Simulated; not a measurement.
# C8H12Sn: single points with varied inputs, part 2 of 2

Gaussian basis; the settings change from run to run. Earlier steps stand in the parts before.

## (6) PBEsol/STO-3G

This run has charge -1, multiplicity 2, D3(BJ) with three-body dispersion.

The input, in.yaml:

```yaml
crystal:
  periodic: [false, false, false]
  atoms:
    - {symbol: C, position_ang: [1.699978, -1.769667, -2.063030]}
    - {symbol: C, position_ang: [1.593107, -1.601217, -0.749979]}
    - {symbol: Sn, position_ang: [0.383957, -0.067742, 0.102268]}
    - {symbol: C, position_ang: [-0.300236, 1.184088, -1.480414]}
    - {symbol: C, position_ang: [-1.416788, 0.944643, -2.159360]}
    - {symbol: C, position_ang: [-1.310080, -0.892930, 1.096991]}
    - {symbol: C, position_ang: [-2.473860, -0.258757, 1.188259]}
    - {symbol: C, position_ang: [1.505794, 1.046150, 1.530596]}
    - {symbol: C, position_ang: [1.053418, 1.281491, 2.756930]}
    - {symbol: H, position_ang: [1.173837, -1.133104, -2.770220]}
    - {symbol: H, position_ang: [2.317872, -2.553564, -2.496063]}
    - {symbol: H, position_ang: [2.145118, -2.268225, -0.090284]}
    - {symbol: H, position_ang: [0.293355, 2.055739, -1.749354]}
    - {symbol: H, position_ang: [-1.748392, 1.591162, -2.969378]}
    - {symbol: H, position_ang: [-2.058534, 0.095541, -1.939091]}
    - {symbol: H, position_ang: [-1.217221, -1.875258, 1.556248]}
    - {symbol: H, position_ang: [-2.635730, 0.721692, 0.747981]}
    - {symbol: H, position_ang: [-3.327229, -0.692396, 1.705747]}
    - {symbol: H, position_ang: [2.483594, 1.433684, 1.250475]}
    - {symbol: H, position_ang: [0.085406, 0.918486, 3.093492]}
    - {symbol: H, position_ang: [1.627834, 1.850786, 3.484783]}
basis:
  gaussian: {orbitals: STO-3G}
total_charge: -1
magnetization: {spin_polarized: true, initial_magnetization: 1}
hamiltonian: {xc: {name: PBEsol}, dispersion: d3bjatm}
```

Launch:

```console
> dft run in.yaml --threads 4 --pin off --events-out ev --progress --plain --max-ram 66560MiB --backend cpu
```

Standard output:

```text
Functional definition: PBEsol
  name "PBEsol"
  cite "Perdew et al., Phys. Rev. Lett. 100, 136406 (2008) doi:10.1103/PhysRevLett.100.136406"
  cite "Perdew, Burke & Ernzerhof, Phys. Rev. Lett. 77, 3865 (1996) doi:10.1103/PhysRevLett.77.3865"
  parent pbesol
  exchange = pbesol_x
  correlation = pbesol_c
1090 factors; integrals over basis functions are off by at most 4.0e-5 eV
mean field evaluation 1: about -170569.2369 eV, gradient 1.1e1 eV
mean field evaluation 2: about -170567.5378 eV, gradient 1.6e1 eV
mean field evaluation 4: about -170566.7226 eV, gradient 1.6e1 eV
mean field evaluation 8: about -170569.9465 eV, gradient 6.4e-4 eV
mean field evaluation 16: about -170569.8507 eV, gradient 6.9e-2 eV
mean field evaluation 32: about -170569.5300 eV, gradient 9.7e-3 eV
mean field -170569.94650160 eV, -6268.3299174717 hartree, gradient 1.4e-5 eV, S^2 0.750982; 3 other end points of the search recorded, 0 dependent functions left out
reference -170569.94653887 eV, -6268.3299188411 hartree; 56, 55 occupied and 23, 24 virtual orbitals, 1090 factors
Total energy: -170570.22921095 eV, -6268.3403068485 hartree
```

Wall time 7.5 s (4 threads of AMD EPYC 7R13, shared host).

⟨S²⟩ 0.751.

## (7) revPBE/x2c-TZVPPall

Set apart from the defaults: charge +1, multiplicity 2, relativity set to none.

Edit in.yaml of step 6 so:

```diff
@@ -25,5 +25,6 @@
 basis:
-  gaussian: {orbitals: STO-3G}
-total_charge: -1
+  gaussian: {orbitals: x2c-TZVPPall}
+total_charge: 1
 magnetization: {spin_polarized: true, initial_magnetization: 1}
-hamiltonian: {xc: {name: PBEsol}, dispersion: d3bjatm}
+hamiltonian: {xc: {name: revPBE}, pseudopotentials: {relativity: none}}
+output: {forces: true}
```

Launch:

```console
> dft run in.yaml --threads 4 --pin off --events-out ev --progress --plain --max-ram 66560MiB --backend cuda --devices 0, --max-vram 37GiB
```

Standard output (excerpt; [...] marks lines left out):

```text
Functional definition: revPBE
  name "revPBE"
  cite "Zhang & Yang, Phys. Rev. Lett. 80, 890 (1998) doi:10.1103/PhysRevLett.80.890"
  cite "Perdew, Burke & Ernzerhof, Phys. Rev. Lett. 77, 3865 (1996) doi:10.1103/PhysRevLett.77.3865"
[...]
2716 factors; their error is unknown
[...]
mean field -169248.56287188 eV, -6219.7699647452 hartree, gradient 4.1e-6 eV, S^2 0.752132; 10 other end points of the search recorded, 0 dependent functions left out
[...]
reference -169248.56294357 eV, -6219.7699673799 hartree; 55, 54 occupied and 421, 422 virtual orbitals, 2716 factors
WARN: the results are in doubt because the basis set is contracted for relativity, which is off
Total energy: -169248.56294357 eV, -6219.7699673799 hartree
Atom 0 at     1.699978    -1.769667    -2.063030 Å, force     0.328690    -0.334849    -0.562975 eV/Å
Atom 1 at     1.593107    -1.601217    -0.749979 Å, force    -4.930518     6.293841     3.649547 eV/Å
[...]
Atom 12 at     0.293355     2.055739    -1.749354 Å, force    -0.051352     0.149247    -0.513330 eV/Å
Atom 13 at    -1.748392     1.591162    -2.969378 Å, force    -0.165057     0.178652     0.222392 eV/Å
Atom 14 at    -2.058534     0.095541    -1.939091 Å, force    -0.129333    -0.176136    -0.235329 eV/Å
Atom 15 at    -1.217221    -1.875258     1.556248 Å, force    -0.330059    -0.069511     0.422775 eV/Å
Atom 16 at    -2.635730     0.721692     0.747981 Å, force    -0.148447     0.228572     0.154681 eV/Å
Atom 17 at    -3.327229    -0.692396     1.705747 Å, force    -0.092287    -0.139850    -0.283966 eV/Å
Atom 18 at     2.483594     1.433684     1.250475 Å, force     0.265002    -0.138187     0.243881 eV/Å
Atom 19 at     0.085406     0.918486     3.093492 Å, force     0.017436    -0.190945     0.217322 eV/Å
Atom 20 at     1.627834     1.850786     3.484783 Å, force    -0.021776     0.323588    -0.095781 eV/Å
Dipole moment:     0.028917    -0.006316     0.008469 e Å
In doubt: the basis set is contracted for relativity, which is off
```

Run time: 32 s. Hardware: 1 × H100 (card shared with other runs) with 4 threads of AMD EPYC 7R13, shared host; peak host memory 1.3 GiB.

Largest force 9.000 eV/Å, ⟨S²⟩ 0.752. The log holds a warning on this run.

## (8) revPBE/STO-3G

Options: finite nuclei.

Edit in.yaml of step 7 so:

```diff
@@ -25,6 +25,3 @@
 basis:
-  gaussian: {orbitals: x2c-TZVPPall}
-total_charge: 1
-magnetization: {spin_polarized: true, initial_magnetization: 1}
-hamiltonian: {xc: {name: revPBE}, pseudopotentials: {relativity: none}}
-output: {forces: true}
+  gaussian: {orbitals: STO-3G, nuclear_model: gaussian}
+hamiltonian: {xc: {name: revPBE}}
```

Launch:

```console
> dft run in.yaml --threads 4 --pin off --events-out ev --progress --plain --max-ram 66560MiB --backend cpu
```

Standard output:

```text
Functional definition: revPBE
  name "revPBE"
  cite "Zhang & Yang, Phys. Rev. Lett. 80, 890 (1998) doi:10.1103/PhysRevLett.80.890"
  cite "Perdew, Burke & Ernzerhof, Phys. Rev. Lett. 77, 3865 (1996) doi:10.1103/PhysRevLett.77.3865"
  parameter kappa = 1.245
  parameter beta = 0.06672455060314922
  exchange = pbe_x(kappa = kappa, mu = beta*pi^2/3)
  correlation = pbe_c(beta = beta)
1090 factors; integrals over basis functions are off by at most 4.0e-5 eV
mean field evaluation 1: about -170698.4578 eV, gradient 1.5e1 eV
mean field evaluation 2: about -170698.7073 eV, gradient 1.3e1 eV
mean field evaluation 4: about -170699.3212 eV, gradient 1.9e0 eV
mean field evaluation 8: about -170698.9930 eV, gradient 1.2e-1 eV
mean field evaluation 16: about -170698.9931 eV, gradient 1.4e-5 eV
mean field -170698.99308700 eV, -6273.0722920142 hartree, gradient 1.4e-5 eV, S^2 0.000000; 0 other end points of the search recorded, 0 dependent functions left out
reference -170698.99313532 eV, -6273.0722937898 hartree; 55, 55 occupied and 24, 24 virtual orbitals, 1090 factors
Total energy: -170698.99313532 eV, -6273.0722937898 hartree
```

Wall time 1.3 s (4 threads of AMD EPYC 7R13, shared host).

## (9) r2SCAN/def2-mTZVPP

This run has atoms shaken by 0.03 Å, D3(BJ) dispersion.

The input, in.yaml:

```yaml
crystal:
  periodic: [false, false, false]
  atoms:
    - {symbol: C, position_ang: [1.699606, -1.816150, -2.053875]}
    - {symbol: C, position_ang: [1.591115, -1.592711, -0.698243]}
    - {symbol: Sn, position_ang: [0.344457, -0.032212, 0.099731]}
    - {symbol: C, position_ang: [-0.255513, 1.185436, -1.442946]}
    - {symbol: C, position_ang: [-1.456342, 0.923782, -2.192068]}
    - {symbol: C, position_ang: [-1.302059, -0.901011, 1.081116]}
    - {symbol: C, position_ang: [-2.426064, -0.296249, 1.184912]}
    - {symbol: C, position_ang: [1.494873, 1.065881, 1.513467]}
    - {symbol: C, position_ang: [1.083441, 1.315202, 2.776712]}
    - {symbol: H, position_ang: [1.189094, -1.111778, -2.832804]}
    - {symbol: H, position_ang: [2.265085, -2.591523, -2.485289]}
    - {symbol: H, position_ang: [2.113935, -2.210130, -0.063964]}
    - {symbol: H, position_ang: [0.302971, 2.014118, -1.733928]}
    - {symbol: H, position_ang: [-1.775656, 1.563301, -3.019017]}
    - {symbol: H, position_ang: [-2.096102, 0.119044, -1.915769]}
    - {symbol: H, position_ang: [-1.255273, -1.811190, 1.520954]}
    - {symbol: H, position_ang: [-2.621386, 0.692897, 0.692215]}
    - {symbol: H, position_ang: [-3.367593, -0.688202, 1.698001]}
    - {symbol: H, position_ang: [2.514994, 1.436599, 1.263972]}
    - {symbol: H, position_ang: [0.076636, 0.939095, 3.075931]}
    - {symbol: H, position_ang: [1.675454, 1.843999, 3.476056]}
basis:
  gaussian: {orbitals: def2-mTZVPP}
hamiltonian: {xc: {name: r2SCAN}, dispersion: d3bj}
output: {forces: true}
```

Same command.

Standard output (excerpt; [...] marks lines left out):

```text
Warning: the engine holds no damping parameters fitted to this dispersion correction and functional, so the run takes those fitted to r2scan beside the three-body term, which d3bj leaves out (hamiltonian.dispersion, under Limitations)
Functional definition: r2SCAN
  name "r2SCAN"
  cite "Furness, Kaplan, Ning, Perdew & Sun, J. Phys. Chem. Lett. 11, 8208 (2020) doi:10.1021/acs.jpclett.0c02405"
  cite "Furness, Kaplan, Ning, Perdew & Sun, J. Phys. Chem. Lett. 11, 9248 (2020) doi:10.1021/acs.jpclett.0c03077"
  parent r2scan
[...]
2545 factors; their error is unknown
[...]
mean field -14318.20218476 eV, -526.1842250639 hartree, gradient 2.4e-5 eV, S^2 0.000000; 0 other end points of the search recorded, 0 dependent functions left out
[...]
reference -14318.20220045 eV, -526.1842256404 hartree; 41, 41 occupied and 207, 207 virtual orbitals, 2545 factors
Total energy: -14318.39273608 eV, -526.1912276957 hartree
[...]
Atom 10 at     2.265085    -2.591523    -2.485289 Å, force     0.815822    -1.048401    -0.351372 eV/Å
Atom 11 at     2.113935    -2.210130    -0.063964 Å, force     1.195381    -1.565281     1.555631 eV/Å
Atom 12 at     0.302971     2.014118    -1.733928 Å, force     1.032969     1.472735    -0.543822 eV/Å
Atom 13 at    -1.775656     1.563301    -3.019017 Å, force     0.163483    -0.097111     0.172873 eV/Å
Atom 14 at    -2.096102     0.119044    -1.915769 Å, force    -0.441693    -0.659283     0.120921 eV/Å
Atom 15 at    -1.255273    -1.811190     1.520954 Å, force     0.625504    -3.028650     1.356894 eV/Å
Atom 16 at    -2.621386     0.692897     0.692215 Å, force     0.216298    -0.715961     0.514494 eV/Å
Atom 17 at    -3.367593    -0.688202     1.698001 Å, force     1.388221     0.227282    -0.526061 eV/Å
Atom 18 at     2.514994     1.436599     1.263972 Å, force    -0.659914    -0.272339    -0.096241 eV/Å
Atom 19 at     0.076636     0.939095     3.075931 Å, force     0.799536     0.446194     0.115015 eV/Å
Atom 20 at     1.675454     1.843999     3.476056 Å, force     0.507080     0.513845     0.778611 eV/Å
Dipole moment:    -0.082391     0.017060    -0.033687 e Å
```

Run time: 7 s. Hardware: 4 threads of AMD EPYC 7R13, shared host; peak memory 0.51 GiB.

Largest force 6.101 eV/Å, dipole 0.44 D.

## (10) The runs in one table

```tsv
level	charge	multiplicity	geometry	functions	energy (eV)	time
CAM-B3LYP/def2-mTZVPP	0	1	relaxed, point charge	248	-14316.951	9 s
PBE-QIDH/def2-TZVPP	0	1	scaled	466	-14304.289	11 s
revPBE/def2-mTZVPP	0	1	relaxed	248	-14322.747	3.8 s
B3LYP/STO-3G	0	3	relaxed	79	-170707.245	4.7 s
PBEsol/STO-3G	-1	2	relaxed	79	-170570.229	7.5 s
revPBE/x2c-TZVPPall	1	2	relaxed	476	-169248.563	32 s
revPBE/STO-3G	0	1	relaxed	79	-170698.993	1.3 s
r2SCAN/def2-mTZVPP	0	1	shaken	248	-14318.393	7 s
```

## (11) What came out

The summary covers parts 1 to 2.

```
                                         quantity                      value
                                             runs                          8
                                         quickest       revPBE/STO-3G, 1.3 s
                                          slowest  revPBE/x2c-TZVPPall, 32 s
spread of total energies, same state and geometry                156376.2 eV
```

Run time spans a factor of 25, from revPBE/STO-3G to revPBE/x2c-TZVPPall. The jobs differ in tasks and options as well as level. The totals spread over 156376 eV; they can't be compared across methods or bases. At the PBE0-D4/def2-TZVP geometry and in the same state, runs without warnings or point charges leave forces up to 0.52 eV/Å (revPBE/def2-mTZVPP), against 6.1 eV/Å where the atoms were moved.
